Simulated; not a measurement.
Runs of the program on MoRh. The structure is hexagonal, space group P-6m2 (No. 187). Conventional cell: a = 2.795 Å, b = 2.795 Å, c = 4.437 Å, α = 90.00°, β = 90.00°, γ = 120.00°. Rh (site symmetry -6m2) is surrounded by 6 Mo at 2.74 Å and 6 Rh at 2.80 Å. Mo (site symmetry -6m2) is surrounded by 6 Rh at 2.74 Å and 6 Mo at 2.80 Å. The cell comes from a database or a generator and needn't be the stable form of this composition.

| task | level | cell | gap on the mesh (eV) | pressure (GPa) | relaxed volume (Å³/atom) |
| --- | --- | --- | --- | --- | --- |
| single point | B3LYP | as given | none | -1.3 | - |
| relaxation of cell and atoms | PBEsol0 | relaxed | none | 0.0 | (a) |
| relaxation of cell and atoms | B3LYP | relaxed | none | 0.0 | 14.93 |
| single point | PBE0 | as given | none | -12.6 | - |

Alike in all rows: potentials or basis built-in PAW; no spin polarisation; k mesh 6 × 6 × 3; cutoff (eV) 420; smearing fermi-dirac 0.05 eV; the mesh is coarse, so values aren't converged.

Fill in the values left out.

(a) 14.02.

Caveats: all runs use coarse meshes; the PAW data sets come from PBE, with cores solved anew for the run's functional, which leaves a small shift of forces and pressure; the thresholds are loose for stress (some runs); the plane-wave basis is chosen anew once the cell has moved, so the energies of steps on either side of that aren't comparable (some runs).

A k mesh can miss the band edges, and the runs leave out spin-orbit coupling on Mo, Rh.

A gap of «none» marks a metal or a gap under the smearing width.

Wall-clock times with 2 atoms in the input: PBE0 single point, 13 s; B3LYP single point, 14 s; B3LYP cell relaxation, 51 s; PBEsol0 cell relaxation, 55 s. They ran on 2 threads of Arm Neoverse V1. Launch command: `dft run input.yaml --threads 2 --pin off --max-ram 5632MiB --backend cpu --events-out ev --progress --plain --runs-dir out`. This isn't a like-for-like benchmark. The hosts were shared, so the times are rough. The program was a development build.
